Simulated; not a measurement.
# C4H6Cl2O2Ti: a spread of methods and bases, part 2 of 2

Gaussian basis; the settings change from run to run. Earlier steps stand in the parts before.

### 7 wB97X/STO-3G

Options: a point charge of -1.00 e beside it.

Input file in.yaml:

```yaml
crystal:
  periodic: [false, false, false]
  atoms:
    - {symbol: C, position_ang: [1.955529, -0.811765, -0.972997]}
    - {symbol: Ti, position_ang: [-0.049204, -1.164713, -0.644593]}
    - {symbol: Cl, position_ang: [0.344582, -3.255646, 0.009223]}
    - {symbol: Cl, position_ang: [-1.138159, -1.422919, -2.536863]}
    - {symbol: O, position_ang: [-0.135292, 0.868568, -0.776935]}
    - {symbol: C, position_ang: [-0.587165, 1.768122, -0.026024]}
    - {symbol: C, position_ang: [-1.173251, 1.541375, 1.218611]}
    - {symbol: C, position_ang: [-1.322805, 0.248511, 1.674960]}
    - {symbol: O, position_ang: [-0.941922, -0.794805, 1.055653]}
    - {symbol: H, position_ang: [2.408833, -1.707268, -1.398169]}
    - {symbol: H, position_ang: [2.396741, -0.605078, 0.008475]}
    - {symbol: H, position_ang: [2.077233, 0.049703, -1.629425]}
    - {symbol: H, position_ang: [-0.511348, 2.795965, -0.398707]}
    - {symbol: H, position_ang: [-1.535018, 2.370528, 1.808770]}
    - {symbol: H, position_ang: [-1.810653, 0.068721, 2.637423]}
basis:
  gaussian: {orbitals: STO-3G, point_charges: [{charge: -1.00, position_ang: [5.043, -0.786, -0.782]}]}
hamiltonian: {xc: {name: wB97X}}
output: {forces: true}
```

The run is started by

```
$ dft run in.yaml --threads 5 --pin off --events-out ev --progress --plain --max-ram 66560MiB --backend cpu
```

The log of the run:

```text
Functional definition: wB97X
  name "wB97X"
  cite "Chai & Head-Gordon, J. Chem. Phys. 128, 084106 (2008) doi:10.1063/1.2834918"
  cite "Becke, J. Chem. Phys. 107, 8554 (1997) doi:10.1063/1.475007"
  parameter omega = 0.3/bohr
  parameter cx = 0.157706
  parameter cx1 = 0.726479
  parameter cx2 = 1.04760
  parameter cx3 = -5.70635
  parameter cx4 = 13.2794
  parameter css1 = -4.33879
  parameter css2 = 18.2308
  parameter css3 = -31.7430
  parameter css4 = 17.2901
  parameter cos1 = 2.37031
  parameter cos2 = -11.3995
  parameter cos3 = 6.58405
  parameter cos4 = -3.78132
  # The coefficients of nought are those of the uniform gas.
  exchange = spin_sum(e_x_unif_sr(omega)*poly(b97_u_x, 1 - cx, cx1, cx2, cx3, cx4)) + cx*exact_x_sr(omega)
      + exact_x_lr(omega)
  correlation = spin_sum(e_c_pw_same_spin*poly(b97_u_same, 1, css1, css2, css3, css4))
      + integral(e_c_pw_opposite_spin*poly(b97_u_opposite, 1, cos1, cos2, cos3, cos4))
972 factors; integrals over basis functions are off by at most 1.2e-4 eV
293 factors; integrals over basis functions are off by at most 1.5e-6 eV
mean field evaluation 1: about -55883.4040 eV, gradient 4.1e1 eV
mean field evaluation 2: about -55885.3819 eV, gradient 4.2e1 eV
mean field evaluation 4: about -55890.0269 eV, gradient 1.5e0 eV
mean field evaluation 8: about -55889.9193 eV, gradient 6.5e-2 eV
mean field evaluation 16: about -55889.9193 eV, gradient 3.1e-5 eV
mean field -55889.91930865 eV, -2053.9166510451 hartree, gradient 3.2e-5 eV, S^2 0.000000; 0 other end points of the search recorded, 0 dependent functions left out
the calculation of the forces begins
reference -55889.91928371 eV, -2053.9166501284 hartree; 51, 51 occupied and 21, 21 virtual orbitals, 972 factors
Total energy: -55889.91928371 eV, -2053.9166501284 hartree
Atom 0 at     1.955529    -0.811765    -0.972997 Å, force    -1.359766    -0.038551     0.205937 eV/Å
Atom 1 at    -0.049204    -1.164713    -0.644593 Å, force    -0.057602     1.224629     1.319165 eV/Å
Atom 2 at     0.344582    -3.255646     0.009223 Å, force    -0.533984     0.371545    -0.078179 eV/Å
Atom 3 at    -1.138159    -1.422919    -2.536863 Å, force    -0.120510     0.080802     0.210848 eV/Å
Atom 4 at    -0.135292     0.868568    -0.776935 Å, force     1.038006    -3.858967    -2.368925 eV/Å
Atom 5 at    -0.587165     1.768122    -0.026024 Å, force    -0.591345     1.717611     1.002581 eV/Å
Atom 6 at    -1.173251     1.541375     1.218611 Å, force    -0.582972     0.658014     1.002715 eV/Å
Atom 7 at    -1.322805     0.248511     1.674960 Å, force    -0.669987     1.975758     1.163594 eV/Å
Atom 8 at    -0.941922    -0.794805     1.055653 Å, force     1.675132    -3.439603    -3.025152 eV/Å
Atom 9 at     2.408833    -1.707268    -1.398169 Å, force     0.527311     0.061590    -0.054040 eV/Å
Atom 10 at     2.396741    -0.605078     0.008475 Å, force     0.593975     0.042759    -0.091746 eV/Å
Atom 11 at     2.077233     0.049703    -1.629425 Å, force     0.518601     0.105938    -0.100939 eV/Å
Atom 12 at    -0.511348     2.795965    -0.398707 Å, force     0.049527     0.768641    -0.167864 eV/Å
Atom 13 at    -1.535018     2.370528     1.808770 Å, force    -0.097118     0.281792     0.199275 eV/Å
Atom 14 at    -1.810653     0.068721     2.637423 Å, force    -0.375219    -0.006443     0.736785 eV/Å
Dipole moment:    -0.000475     1.137644     0.643794 e Å
```

Wall time 6 s (5 threads of AMD EPYC 7R13, shared host).

Largest force 4.877 eV/Å, dipole 6.28 D.

### 8 B3LYP/def2-mTZVPP

This run has D3(BJ) dispersion.

Edit in.yaml of step 7 so:

```diff
@@ -19,4 +19,3 @@
 basis:
-  gaussian: {orbitals: STO-3G, point_charges: [{charge: -1.00, position_ang: [5.043, -0.786, -0.782]}]}
-hamiltonian: {xc: {name: wB97X}}
-output: {forces: true}
+  gaussian: {orbitals: def2-mTZVPP}
+hamiltonian: {xc: {name: B3LYP}, dispersion: d3bj}
```

Launched as before.

The log of the run:

```text
Functional definition: B3LYP
  name "B3LYP"
  cite "Stephens, Devlin, Chabalowski & Frisch, J. Phys. Chem. 98, 11623 (1994) doi:10.1021/j100096a001"
  cite "Becke, Phys. Rev. A 38, 3098 (1988) doi:10.1103/PhysRevA.38.3098"
  cite "Lee, Yang & Parr, Phys. Rev. B 37, 785 (1988) doi:10.1103/PhysRevB.37.785"
  cite "Vosko, Wilk & Nusair, Can. J. Phys. 58, 1200 (1980) doi:10.1139/p80-159"
  parameter a0 = 0.2
  parameter ax = 0.72
  parameter ac = 0.81
  exchange = (1 - a0 - ax)*slater_x + ax*b88_x + a0*exact_x
  correlation = (1 - ac)*vwn_rpa_c + ac*lyp_c
2319 factors; their error is unknown
mean field evaluation 1: about -56493.2181 eV, gradient 9.2e1 eV
mean field evaluation 2: about -56148.1140 eV, gradient 4.8e2 eV
mean field evaluation 4: about -56501.2213 eV, gradient 6.9e1 eV
mean field evaluation 8: about -56510.1890 eV, gradient 7.9e-1 eV
mean field evaluation 16: about -56510.3722 eV, gradient 1.0e-2 eV
mean field -56510.37220535 eV, -2076.7178744405 hartree, gradient 4.5e-5 eV, S^2 0.000000; 0 other end points of the search recorded, 0 dependent functions left out
reference -56510.37254610 eV, -2076.7178869630 hartree; 51, 51 occupied and 190, 190 virtual orbitals, 2319 factors
Total energy: -56511.28785176 eV, -2076.7515238256 hartree
```

It took 8 s on 5 threads of AMD EPYC 7R13, shared host.

### 9 RPBE/cc-pVDZ

Options: unrestricted orbitals.

Edit in.yaml of step 8 so:

```diff
@@ -19,3 +19,4 @@
 basis:
-  gaussian: {orbitals: def2-mTZVPP}
-hamiltonian: {xc: {name: B3LYP}, dispersion: d3bj}
+  gaussian: {orbitals: cc-pVDZ}
+magnetization: {spin_polarized: true, initial_magnetization: 0}
+hamiltonian: {xc: {name: RPBE}}
```

The command is unchanged.

The log of the run:

```text
Functional definition: RPBE
  name "RPBE"
  cite "Hammer, Hansen & Nørskov, Phys. Rev. B 59, 7413 (1999) doi:10.1103/PhysRevB.59.7413"
  cite "Perdew, Burke & Ernzerhof, Phys. Rev. Lett. 77, 3865 (1996) doi:10.1103/PhysRevLett.77.3865"
  parameter kappa = 0.804
  parameter beta = 0.06672455060314922
  exchange = rpbe_x(kappa = kappa, mu = beta*pi^2/3)
  correlation = pbe_c(beta = beta)
2331 factors; their error is unknown
mean field evaluation 1: about -56487.1633 eV, gradient 5.8e1 eV
mean field evaluation 2: about -56432.6485 eV, gradient 1.1e2 eV
mean field evaluation 4: about -56501.3052 eV, gradient 2.2e1 eV
mean field evaluation 8: about -56503.3750 eV, gradient 1.8e0 eV
mean field evaluation 16: about -56503.2822 eV, gradient 4.5e-3 eV
mean field -56503.28219212 eV, -2076.4573212603 hartree, gradient 3.1e-5 eV, S^2 0.000000; 0 other end points of the search recorded, 0 dependent functions left out
reference -56503.28227820 eV, -2076.4573244236 hartree; 51, 51 occupied and 142, 142 virtual orbitals, 2331 factors
Total energy: -56503.28227820 eV, -2076.4573244236 hartree
```

Wall time 7.5 s (5 threads of AMD EPYC 7R13, shared host).

⟨S²⟩ 0.000.

### 10 B97/aug-pcseg-2

This run has atoms shaken by 0.03 Å, a point charge of 1.00 e beside it, the search for lower states set to light.

Input file in.yaml:

```yaml
crystal:
  periodic: [false, false, false]
  atoms:
    - {symbol: C, position_ang: [1.969543, -0.837160, -0.943157]}
    - {symbol: Ti, position_ang: [-0.044129, -1.121694, -0.577035]}
    - {symbol: Cl, position_ang: [0.405387, -3.243706, -0.023409]}
    - {symbol: Cl, position_ang: [-1.111090, -1.433731, -2.530566]}
    - {symbol: O, position_ang: [-0.149309, 0.926355, -0.768713]}
    - {symbol: C, position_ang: [-0.555116, 1.764858, -0.034635]}
    - {symbol: C, position_ang: [-1.172022, 1.515948, 1.220201]}
    - {symbol: C, position_ang: [-1.292860, 0.251582, 1.728918]}
    - {symbol: O, position_ang: [-0.935267, -0.814565, 1.026974]}
    - {symbol: H, position_ang: [2.389479, -1.706102, -1.380763]}
    - {symbol: H, position_ang: [2.386244, -0.621866, -0.012281]}
    - {symbol: H, position_ang: [2.041611, 0.040129, -1.622276]}
    - {symbol: H, position_ang: [-0.573004, 2.798340, -0.455471]}
    - {symbol: H, position_ang: [-1.504800, 2.393494, 1.777204]}
    - {symbol: H, position_ang: [-1.791812, 0.087731, 2.631463]}
basis:
  gaussian: {orbitals: aug-pcseg-2, point_charges: [{charge: 1.00, position_ang: [5.171, 0.400, 0.607]}]}
hamiltonian: {xc: {name: B97}}
scf: {lower_state_search: light}
output: {forces: true}
```

The run is started by

```
$ dft run in.yaml --threads 5 --pin off --events-out ev --progress --plain --max-ram 66560MiB --backend cuda --devices 0, --max-vram 37GiB
```

The log of the run:

```text
Functional definition: B97
  name "B97"
  cite "Becke, J. Chem. Phys. 107, 8554 (1997) doi:10.1063/1.475007"
  parameter cx = 0.1943
  parameter cx0 = 0.8094
  parameter cx1 = 0.5073
  parameter cx2 = 0.7481
  parameter css0 = 0.1737
  parameter css1 = 2.3487
  parameter css2 = -2.4868
  parameter cos0 = 0.9454
  parameter cos1 = 0.7471
  parameter cos2 = -4.5961
  exchange = spin_sum(e_x_unif_s*poly(b97_u_x, cx0, cx1, cx2)) + cx*exact_x
  correlation = spin_sum(e_c_pw_same_spin*poly(b97_u_same, css0, css1, css2))
      + integral(e_c_pw_opposite_spin*poly(b97_u_opposite, cos0, cos1, cos2))
2777 factors; their error is unknown
mean field evaluation 1: about -56483.4748 eV, gradient 9.2e1 eV
mean field evaluation 2: about -56409.2037 eV, gradient 2.0e2 eV
mean field evaluation 4: about -56494.1444 eV, gradient 6.3e1 eV
mean field evaluation 8: about -56501.5062 eV, gradient 1.1e0 eV
mean field evaluation 16: about -56501.6463 eV, gradient 2.6e-2 eV
mean field evaluation 32: about -56501.5778 eV, gradient 2.1e0 eV
mean field -56501.64628078 eV, -2076.3972026274 hartree, gradient 3.8e-5 eV, S^2 0.000000; 1 other end points of the search recorded, 0 dependent functions left out
the calculation of the forces begins
reference -56501.64635292 eV, -2076.3972052785 hartree; 51, 51 occupied and 544, 544 virtual orbitals, 2777 factors
Total energy: -56501.64635292 eV, -2076.3972052785 hartree
Atom 0 at     1.969543    -0.837160    -0.943157 Å, force     0.188366     1.440026    -1.859076 eV/Å
Atom 1 at    -0.044129    -1.121694    -0.577035 Å, force    -1.001964    -1.396316    -1.358764 eV/Å
Atom 2 at     0.405387    -3.243706    -0.023409 Å, force     0.065363     0.033527     0.059486 eV/Å
Atom 3 at    -1.111090    -1.433731    -2.530566 Å, force     0.236044     0.192131     0.599428 eV/Å
Atom 4 at    -0.149309     0.926355    -0.768713 Å, force     2.329674    -3.749884    -3.072980 eV/Å
Atom 5 at    -0.555116     1.764858    -0.034635 Å, force    -2.570300     3.901870     2.235253 eV/Å
Atom 6 at    -1.172022     1.515948     1.220201 Å, force     0.354454     0.966835     0.713913 eV/Å
Atom 7 at    -1.292860     0.251582     1.728918 Å, force     0.544710    -0.214201    -2.753565 eV/Å
Atom 8 at    -0.935267    -0.814565     1.026974 Å, force    -0.427034     1.081481     1.590497 eV/Å
Atom 9 at     2.389479    -1.706102    -1.380763 Å, force     0.413214    -0.845419    -0.415229 eV/Å
Atom 10 at     2.386244    -0.621866    -0.012281 Å, force     0.991029     0.476415     2.132770 eV/Å
Atom 11 at     2.041611     0.040129    -1.622276 Å, force    -0.017245    -0.457399     0.292398 eV/Å
Atom 12 at    -0.573004     2.798340    -0.455471 Å, force     0.108953    -0.201269     0.585661 eV/Å
Atom 13 at    -1.504800     2.393494     1.777204 Å, force    -0.006823    -0.418377     0.006367 eV/Å
Atom 14 at    -1.791812     0.087731     2.631463 Å, force    -0.625391    -0.541729     1.518299 eV/Å
Dipole moment:    -1.251385     0.923270     0.500672 e Å
```

It took 16 s on 1 × H100 (card shared with other runs) with 5 threads of AMD EPYC 7R13, shared host; peak host memory 1.5 GiB.

Largest force 5.379 eV/Å, dipole 7.85 D.

### 11 The runs in one table

```tsv
level	charge	multiplicity	geometry	functions	energy (eV)	time
B3LYP/def2-TZVP	0	1	relaxed	341	-56511.862	10 s
B3LYP5/aug-pcseg-2	0	1	shaken	595	-56487.682	33 s
r2SCANh/def2-TZVPP	0	1	relaxed	418	-56502.488	10 s
B97/x2c-TZVPPall	0	3	shaken	418	-56684.409	26 s
HSE06/ANO-RCC-VTZP	0	1	relaxed	391	-56687.397	19 s
wB97X/STO-3G	0	1	relaxed, point charge	72	-55889.919	6 s
B3LYP/def2-mTZVPP	0	1	relaxed	241	-56511.288	8 s
RPBE/cc-pVDZ	0	1	relaxed	193	-56503.282	7.5 s
B97/aug-pcseg-2	0	1	shaken, point charge	595	-56501.646	16 s
```

### 12 What came out

The summary covers parts 1 to 2.

```
                                         quantity                     value
                                             runs                         9
                                         quickest         wB97X/STO-3G, 6 s
                                          slowest  B3LYP5/aug-pcseg-2, 33 s
spread of total energies, same state and geometry                  184.9 eV
```

**Reading.** Run time spans a factor of 5, from wB97X/STO-3G to B3LYP5/aug-pcseg-2. The jobs differ in tasks and options as well as level. Some of these runs are scalar-relativistic and others not, which shifts the totals of all-electron atoms past neon by several eV an atom and more; core potentials, where a basis has them, take the core out of the total altogether. At the PBE0-D4/def2-TZVP geometry and in the same state, the sound runs without point charges leave forces up to 0.18 eV/Å (r2SCANh/def2-TZVPP), against 32.0 eV/Å where the atoms were moved.
